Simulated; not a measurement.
# Molecular dynamics of KAlAs2O7

Input:

```yaml
accuracy: low
crystal:
  lattice:
    - [6.192, 0.0, 0.0]
    - [-1.401949, 6.138953, 0.0]
    - [-2.031909, -1.419692, 7.717711]
  atoms:
    - { symbol: K, position: [-0.00462979, 0.00153648, -0.01432231] }
    - { symbol: K, position: [0.00810929, 0.00021214, 0.5059285] }
    - { symbol: Al, position: [0.38629082, 0.68848352, 0.22929456] }
    - { symbol: Al, position: [0.61919032, 0.32598676, 0.78088586] }
    - { symbol: As, position: [0.481831, 0.22418989, 0.33098773] }
    - { symbol: As, position: [0.51168149, 0.76084043, 0.67212206] }
    - { symbol: As, position: [0.83627947, 0.53569285, 0.19185721] }
    - { symbol: As, position: [0.1622944, 0.46434555, 0.80435212] }
    - { symbol: O, position: [0.41000189, 0.98671888, 0.19695843] }
    - { symbol: O, position: [0.58119943, 0.01724041, 0.77728863] }
    - { symbol: O, position: [0.45220008, 0.21599967, 0.53361865] }
    - { symbol: O, position: [0.56936825, 0.75452023, 0.48239614] }
    - { symbol: O, position: [0.3352202, 0.39468607, 0.21539191] }
    - { symbol: O, position: [0.68272687, 0.63184458, 0.79839976] }
    - { symbol: O, position: [0.79787088, 0.35697795, 0.34636739] }
    - { symbol: O, position: [0.21457556, 0.66536068, 0.66626786] }
    - { symbol: O, position: [0.77563798, 0.35280393, 0.01749959] }
    - { symbol: O, position: [0.21528867, 0.63033449, 0.99554949] }
    - { symbol: O, position: [0.67064518, 0.71933566, 0.19101543] }
    - { symbol: O, position: [0.32211052, 0.28637723, 0.78675529] }
    - { symbol: O, position: [0.10771211, 0.69445661, 0.27907375] }
    - { symbol: O, position: [0.88475421, 0.33458846, 0.71995011] }
basis:
  ecutwfc: 420.0
kpoints:
  mp_grid: { grid: [2, 2, 1] }
hamiltonian:
  xc: pbesol
scf:
  occupations: { method: fermi_dirac, width: 0.05 }
  lower_state_search: "off"
md:
  timestep: 1
  n_steps: 250
  ensemble: nve
  temperature: 910.0
  initial_velocities: maxwell_boltzmann
  seed: 248331
```

Command:

```bash
$ dft run input.yaml --threads 1 --pin off --max-ram 3072MiB --backend cpu --events-out ev --progress --plain --runs-dir out
```

It goes on from the last frame of an earlier run, with new velocities.

Output, in part (step lines):

```
md step     0: t =     0.00 fs  T =   910.0 K  F+E_penalty+E_count = -31188.69720988 eV  E_kin = 2.470159 eV  conserved = -31186.22705130 eV  (10 SCF iters)
md step     1: t =     1.00 fs  T =   903.5 K  F+E_penalty+E_count = -31188.67952185 eV  E_kin = 2.452452 eV  conserved = -31186.22706954 eV  (9 SCF iters)
md step     2: t =     2.00 fs  T =   880.1 K  F+E_penalty+E_count = -31188.61597765 eV  E_kin = 2.389126 eV  conserved = -31186.22685139 eV  (9 SCF iters)
md step     3: t =     3.00 fs  T =   841.4 K  F+E_penalty+E_count = -31188.51031391 eV  E_kin = 2.283918 eV  conserved = -31186.22639544 eV  (9 SCF iters)
md step     4: t =     4.00 fs  T =   790.0 K  F+E_penalty+E_count = -31188.37024332 eV  E_kin = 2.144536 eV  conserved = -31186.22570757 eV  (9 SCF iters)
md step     5: t =     5.00 fs  T =   730.3 K  F+E_penalty+E_count = -31188.20725649 eV  E_kin = 1.982437 eV  conserved = -31186.22481962 eV  (4 SCF iters)
md step     6: t =     6.00 fs  T =   667.6 K  F+E_penalty+E_count = -31188.03599566 eV  E_kin = 1.812190 eV  conserved = -31186.22380534 eV  (4 SCF iters)
md step     7: t =     7.00 fs  T =   607.9 K  F+E_penalty+E_count = -31187.87299914 eV  E_kin = 1.650217 eV  conserved = -31186.22278187 eV  (4 SCF iters)
[... lines left out ...]
md step   250: t =   250.00 fs  T =   768.3 K  F+E_penalty+E_count = -31188.30851585 eV  E_kin = 2.085589 eV  conserved = -31186.22292645 eV  (8 SCF iters)
```

The steps, from the saved trajectory:

```csv
time (fs),T (K),potential energy less start (eV),conserved less start (meV/atom)
0.0,910,0.000,0.00
8.0,557,0.962,0.23
16.0,701,0.569,0.07
24.0,617,0.799,0.13
32.0,612,0.812,0.16
40.0,797,0.309,0.03
48.0,434,1.297,0.26
56.0,748,0.441,0.04
64.0,650,0.710,0.18
72.0,775,0.367,0.06
80.0,730,0.492,0.12
88.0,542,1.004,0.19
96.0,733,0.481,0.05
104.0,612,0.813,0.18
112.0,667,0.663,0.13
120.0,709,0.548,0.10
128.0,536,1.019,0.24
136.0,825,0.230,-0.01
144.0,632,0.758,0.20
152.0,591,0.868,0.14
160.0,618,0.794,0.10
168.0,475,1.185,0.20
176.0,667,0.661,0.10
184.0,745,0.450,0.10
192.0,603,0.837,0.19
200.0,692,0.595,0.09
208.0,572,0.922,0.22
216.0,768,0.385,0.03
224.0,595,0.860,0.18
232.0,588,0.878,0.17
240.0,801,0.299,0.10
248.0,774,0.374,0.18
```

The run went to its last step. The conserved energy stayed within 0.29 meV per atom of its start (net change 0.19 meV per atom), so the integration is sound. A run of 0.25 ps of so small a system gives no equilibrium averages. Limits of this set-up: coarse k mesh, low accuracy level.

Mean squared displacements from the first frame to the last, about the centre of mass: K 0.15 Å², Al 0.03 Å², As 0.02 Å², O 0.07 Å².

Last frame:

```xyz
22
Lattice="6.1920 0.0000 0.0000 -1.4019 6.1390 0.0000 -2.0319 -1.4197 7.7177" Properties=species:S:1:pos:R:3
K 0.323 0.046 -0.102
K -1.154 -0.439 3.620
Al 0.755 3.860 1.695
Al 1.807 0.802 6.003
As 1.937 1.069 2.663
As 0.778 3.600 5.177
As 3.968 3.023 1.435
As -1.226 1.634 6.316
O 0.860 5.892 1.673
O 2.146 -1.143 6.106
O 1.491 0.819 4.152
O 1.360 4.061 3.624
O 0.792 1.952 1.722
O 1.875 2.631 6.052
O 3.611 1.796 2.646
O -0.867 2.851 5.131
O 4.452 2.161 0.121
O -1.532 2.578 7.531
O 2.615 4.096 1.274
O 0.011 0.489 6.454
O -1.065 3.938 2.042
O 3.716 0.760 5.633
```

The run took 10 min on 1 thread of Intel(R) Xeon(R) 6975P-C (Granite Rapids) (shared host), peak memory 0.72 GiB.
